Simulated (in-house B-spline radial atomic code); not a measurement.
# Th⁹⁺: binding energies from hole states, part 2 of 2

Wanted: ΔSCF binding energies of Th⁹⁺.

Calculated with an in-house B-spline radial atomic code; Dirac-Coulomb Hartree-Fock. Wanted: ΔSCF binding energies of Th⁹⁺. The steps go on from the part before.

## (5) The 5d3/2 hole

Settings of the run:

```ini
Z = 90
electrons = 80.0
configuration = 1s2 2s2 2p6 3s2 3p6 3d10 4s2 4p6 4d10 4f14 5s2 5p6 5d-3 5d+6 6s2 6p1
hamiltonian = dirac
method = hf
spin_polarised = False
nucleus = fermi
rms_radius = 5.7848
mass_number = 232
atomic_mass = 232.038053606
speed_of_light = 137.035999084
```

From the record:

```text
{
  "status": "converged",
  "scf [iteration, energy, orbital gradient]": [
    [1, -26466.701233, 1.55],
    [2, -26482.4583626, 0.404],
    [3, -26484.4376622, 0.129],
    [4, -26484.5830799, 0.0447],
    [5, -26484.6013829, 0.0112],
    [6, -26484.6027645, 0.00397],
    [7, -26484.6029214, 0.000285],
    [8, -26484.6029219, 2.2e-05],
    [9, -26484.6029219, 8.07e-07]
  ],
  "energy [hartree]": {"total": -26484.6029219, "kinetic": 32014.3442706, "nuclear": -67556.9197352, "coulomb": 9500.23702233, "exact_exchange": -442.264479581},
  "breit [hartree]": {"gaunt": 38.76134, "retardation": -4.093827, "frequency_dependence": -0.899717},
  "qed [hartree]": {"self_energy": 30.83073, "uehling": -7.433479, "wichmann_kroll": 0.3858307},
  "recoil [hartree]": 0.03604177,
  "total_with_corrections [hartree]": -26427.0159963,
  "orbitals [hartree, bohr; first row names the columns]": [
    ["name", "occ", "eps", "<r>"],
    ["1s1/2", 2.0, -4063.6665, 0.014104],
    ["2s1/2", 2.0, -763.7548, 0.058445],
    ["2p1/2", 2.0, -735.10022, 0.047526],
    ["2p3/2", 4.0, -608.79237, 0.057441],
    ["3s1/2", 2.0, -198.26306, 0.15191],
    ["3p1/2", 2.0, -185.28745, 0.14305],
    ["3p3/2", 4.0, -156.04347, 0.16086],
    ["3d3/2", 4.0, -135.45974, 0.13913],
    ["3d5/2", 6.0, -129.51677, 0.14442],
    ["4s1/2", 2.0, -55.293148, 0.33118],
    ["4p1/2", 2.0, -49.436387, 0.33029],
    ["4p3/2", 4.0, -41.80537, 0.36469],
    ["4d3/2", 4.0, -32.400282, 0.36324],
    ["4d5/2", 6.0, -30.995997, 0.37341],
    ["4f5/2", 6.0, -18.620572, 0.36591],
    ["4f7/2", 8.0, -18.269671, 0.3714],
    ["5s1/2", 2.0, -16.495866, 0.69756],
    ["5p1/2", 2.0, -14.092677, 0.7272],
    ["5p3/2", 4.0, -12.384049, 0.79873],
    ["5d3/2", 3.0, -8.8013599, 0.88474],
    ["5d5/2", 6.0, -8.5370567, 0.90998],
    ["6s1/2", 2.0, -6.2410295, 1.4059],
    ["6p1/2", 0.33333, -5.5308341, 1.5052],
    ["6p3/2", 0.66667, -5.0992715, 1.6249]
  ],
  "sum_r [bohr^k]": {"-1": 750.7563, "1": 33.32335, "2": 25.93377},
  "energy_minus_base [hartree]": 7.88887921,
  "energy_minus_base_with_corrections [hartree]": 7.88601544
}
```

It took 1.4 s on 1 thread, shared host.

## (6) The 5d5/2 hole

Settings of the run:

```ini
Z = 90
electrons = 80.0
configuration = 1s2 2s2 2p6 3s2 3p6 3d10 4s2 4p6 4d10 4f14 5s2 5p6 5d-4 5d+5 6s2 6p1
hamiltonian = dirac
method = hf
spin_polarised = False
nucleus = fermi
rms_radius = 5.7848
mass_number = 232
atomic_mass = 232.038053606
speed_of_light = 137.035999084
```

From the record:

```text
{
  "status": "converged",
  "scf [iteration, energy, orbital gradient]": [
    [1, -26467.0010577, 1.55],
    [2, -26482.7189245, 0.403],
    [3, -26484.6995284, 0.129],
    [4, -26484.8445834, 0.0449],
    [5, -26484.8628162, 0.0111],
    [6, -26484.8641929, 0.00395],
    [7, -26484.8643481, 0.000279],
    [8, -26484.8643486, 2.06e-05],
    [9, -26484.8643486, 7.48e-07]
  ],
  "energy [hartree]": {"total": -26484.8643486, "kinetic": 32015.1173802, "nuclear": -67559.3158599, "coulomb": 9501.63457075, "exact_exchange": -442.300439668},
  "breit [hartree]": {"gaunt": 38.76535, "retardation": -4.093816, "frequency_dependence": -0.8995107},
  "qed [hartree]": {"self_energy": 30.82998, "uehling": -7.433448, "wichmann_kroll": 0.3858291},
  "recoil [hartree]": 0.03604196,
  "total_with_corrections [hartree]": -26427.2739253,
  "orbitals [hartree, bohr; first row names the columns]": [
    ["name", "occ", "eps", "<r>"],
    ["1s1/2", 2.0, -4063.6392, 0.014104],
    ["2s1/2", 2.0, -763.73054, 0.058445],
    ["2p1/2", 2.0, -735.0845, 0.047526],
    ["2p3/2", 4.0, -608.76213, 0.057441],
    ["3s1/2", 2.0, -198.24292, 0.15191],
    ["3p1/2", 2.0, -185.26984, 0.14305],
    ["3p3/2", 4.0, -156.02184, 0.16086],
    ["3d3/2", 4.0, -135.45061, 0.13912],
    ["3d5/2", 6.0, -129.48949, 0.14443],
    ["4s1/2", 2.0, -55.274041, 0.33119],
    ["4p1/2", 2.0, -49.428391, 0.33025],
    ["4p3/2", 4.0, -41.782814, 0.36471],
    ["4d3/2", 4.0, -32.402391, 0.36277],
    ["4d5/2", 6.0, -30.964366, 0.37388],
    ["4f5/2", 6.0, -18.610151, 0.36609],
    ["4f7/2", 8.0, -18.246026, 0.37133],
    ["5s1/2", 2.0, -16.484557, 0.69769],
    ["5p1/2", 2.0, -14.163559, 0.72814],
    ["5p3/2", 4.0, -12.331359, 0.79882],
    ["5d3/2", 4.0, -8.8031837, 0.88545],
    ["5d5/2", 5.0, -8.5218776, 0.91019],
    ["6s1/2", 2.0, -6.2372472, 1.4066],
    ["6p1/2", 0.33333, -5.5374461, 1.5035],
    ["6p3/2", 0.66667, -5.0936641, 1.6266]
  ],
  "sum_r [bohr^k]": {"-1": 750.7829, "1": 33.30799, "2": 25.90438},
  "energy_minus_base [hartree]": 7.62745251,
  "energy_minus_base_with_corrections [hartree]": 7.62808643
}
```

Run time: 1.4 s. Hardware: 1 thread, shared host.

## (7) The 6s hole

Settings of the run:

```ini
Z = 90
electrons = 80.0
configuration = 1s2 2s2 2p6 3s2 3p6 3d10 4s2 4p6 4d10 4f14 5s2 5p6 5d10 6s1 6p1
hamiltonian = dirac
method = hf
spin_polarised = False
nucleus = fermi
rms_radius = 5.7848
mass_number = 232
atomic_mass = 232.038053606
speed_of_light = 137.035999084
```

From the record:

```text
{
  "status": "converged",
  "scf [iteration, energy, orbital gradient]": [
    [1, -26468.8817893, 1.55],
    [2, -26484.618854, 0.439],
    [3, -26486.7629282, 0.14],
    [4, -26486.9144364, 0.0493],
    [5, -26486.932416, 0.0115],
    [6, -26486.9338801, 0.00385],
    [7, -26486.9340384, 7.47e-05],
    [8, -26486.9340385, 1.25e-05],
    [9, -26486.9340385, 5.68e-07]
  ],
  "energy [hartree]": {"total": -26486.9340385, "kinetic": 32014.9567266, "nuclear": -67581.0287893, "coulomb": 9522.22666046, "exact_exchange": -443.088636193},
  "breit [hartree]": {"gaunt": 38.76192, "retardation": -4.093903, "frequency_dependence": -0.8996357},
  "qed [hartree]": {"self_energy": 30.8213, "uehling": -7.431299, "wichmann_kroll": 0.3857229},
  "recoil [hartree]": 0.03603892,
  "total_with_corrections [hartree]": -26429.3538873,
  "orbitals [hartree, bohr; first row names the columns]": [
    ["name", "occ", "eps", "<r>"],
    ["1s1/2", 2.0, -4063.3605, 0.014104],
    ["2s1/2", 2.0, -763.43154, 0.058446],
    ["2p1/2", 2.0, -734.78695, 0.047526],
    ["2p3/2", 4.0, -608.4692, 0.057441],
    ["3s1/2", 2.0, -197.95322, 0.15192],
    ["3p1/2", 2.0, -184.98201, 0.14306],
    ["3p3/2", 4.0, -155.73788, 0.16086],
    ["3d3/2", 4.0, -135.16079, 0.13913],
    ["3d5/2", 6.0, -129.2075, 0.14443],
    ["4s1/2", 2.0, -54.998345, 0.33127],
    ["4p1/2", 2.0, -49.155297, 0.3303],
    ["4p3/2", 4.0, -41.516998, 0.36476],
    ["4d3/2", 4.0, -32.132208, 0.36288],
    ["4d5/2", 6.0, -30.708172, 0.37354],
    ["4f5/2", 6.0, -18.342123, 0.36634],
    ["4f7/2", 8.0, -17.983551, 0.37169],
    ["5s1/2", 2.0, -16.262926, 0.70129],
    ["5p1/2", 2.0, -13.942446, 0.73056],
    ["5p3/2", 4.0, -12.177497, 0.8018],
    ["5d3/2", 4.0, -8.617122, 0.89136],
    ["5d5/2", 6.0, -8.3470404, 0.91686],
    ["6s1/2", 1.0, -6.1753222, 1.4172],
    ["6p1/2", 0.33333, -5.409655, 1.5239],
    ["6p3/2", 0.66667, -4.9901649, 1.6498]
  ],
  "sum_r [bohr^k]": {"-1": 751.0241, "1": 32.9355, "2": 24.9333},
  "energy_minus_base [hartree]": 5.55776258,
  "energy_minus_base_with_corrections [hartree]": 5.5481245
}
```

Run time: 1.4 s. Hardware: 1 thread, shared host.

## (8) The 6p hole

Changes to the settings of step 7:

```diff
@@ -2,3 +2,3 @@
 electrons = 80.0
-configuration = 1s2 2s2 2p6 3s2 3p6 3d10 4s2 4p6 4d10 4f14 5s2 5p6 5d10 6s1 6p1
+configuration = 1s2 2s2 2p6 3s2 3p6 3d10 4s2 4p6 4d10 4f14 5s2 5p6 5d10 6s2
 hamiltonian = dirac
```

From the record:

```text
{
  "status": "converged",
  "scf [iteration, energy, orbital gradient]": [
    [1, -26469.9431118, 1.54],
    [2, -26485.847245, 0.358],
    [3, -26487.718514, 0.118],
    [4, -26487.8551265, 0.0451],
    [5, -26487.8726518, 0.00946],
    [6, -26487.8739171, 0.00389],
    [7, -26487.874074, 0.000309],
    [8, -26487.8740745, 2.3e-05],
    [9, -26487.8740745, 6.63e-07]
  ],
  "energy [hartree]": {"total": -26487.8740745, "kinetic": 32017.0168538, "nuclear": -67588.8508953, "coulomb": 9527.67980314, "exact_exchange": -443.719836194},
  "breit [hartree]": {"gaunt": 38.76117, "retardation": -4.09351, "frequency_dependence": -0.8991596},
  "qed [hartree]": {"self_energy": 30.82801, "uehling": -7.433072, "wichmann_kroll": 0.3858084},
  "recoil [hartree]": 0.03604205,
  "total_with_corrections [hartree]": -26430.2887871,
  "orbitals [hartree, bohr; first row names the columns]": [
    ["name", "occ", "eps", "<r>"],
    ["1s1/2", 2.0, -4063.2988, 0.014104],
    ["2s1/2", 2.0, -763.37307, 0.058445],
    ["2p1/2", 2.0, -734.72494, 0.047526],
    ["2p3/2", 4.0, -608.40724, 0.057441],
    ["3s1/2", 2.0, -197.89431, 0.15192],
    ["3p1/2", 2.0, -184.91875, 0.14306],
    ["3p3/2", 4.0, -155.67462, 0.16087],
    ["3d3/2", 4.0, -135.09804, 0.13913],
    ["3d5/2", 6.0, -129.14466, 0.14443],
    ["4s1/2", 2.0, -54.940969, 0.33123],
    ["4p1/2", 2.0, -49.091569, 0.33032],
    ["4p3/2", 4.0, -41.453723, 0.36479],
    ["4d3/2", 4.0, -32.069426, 0.36289],
    ["4d5/2", 6.0, -30.645485, 0.37356],
    ["4f5/2", 6.0, -18.279459, 0.36636],
    ["4f7/2", 8.0, -17.920948, 0.37171],
    ["5s1/2", 2.0, -16.213439, 0.7003],
    ["5p1/2", 2.0, -13.880805, 0.73125],
    ["5p3/2", 4.0, -12.119032, 0.8032],
    ["5d3/2", 4.0, -8.562591, 0.89255],
    ["5d5/2", 6.0, -8.2945335, 0.91846],
    ["6s1/2", 2.0, -6.0748668, 1.4207]
  ],
  "sum_r [bohr^k]": {"-1": 751.111, "1": 32.77158, "2": 24.35597},
  "energy_minus_base [hartree]": 4.61772656,
  "energy_minus_base_with_corrections [hartree]": 4.61322471
}
```

Run time: 1.2 s. Hardware: 1 thread, shared host.

## (9) Binding energies

This closing draws on all 2 parts.

| hole | ΔSCF (eV) | with Breit, QED, recoil (eV) | −ε of the parent (eV) | −ε less ΔSCF (eV) |
| --- | --- | --- | --- | --- |
| 5s | 421.47 | 420.41 | 424.24 | 2.78 |
| 5p1/2 | 358.22 | 357.36 | 360.85 | 2.63 |
| 5p3/2 | 310.92 | 310.58 | 313.02 | 2.10 |
| 5d3/2 | 214.67 | 214.59 | 216.40 | 1.73 |
| 5d5/2 | 207.55 | 207.57 | 209.14 | 1.58 |
| 6s | 151.23 | 150.97 | 151.58 | 0.35 |
| 6p | 125.65 | 125.53 | - | - |

Koopmans' values overshoot, as they freeze the orbitals; relaxation lowers the cost by 2.8 eV for 5s and 0.35 eV for 6s. Two partly filled shells share a symmetry and can mix in the average, which may lower the energy, in these hole states: 5p1/2; 5p3/2. A dash stands where an open shell is averaged over j, so that no single parent level belongs to the hole. Values are for the free ion, measured from the vacuum level.
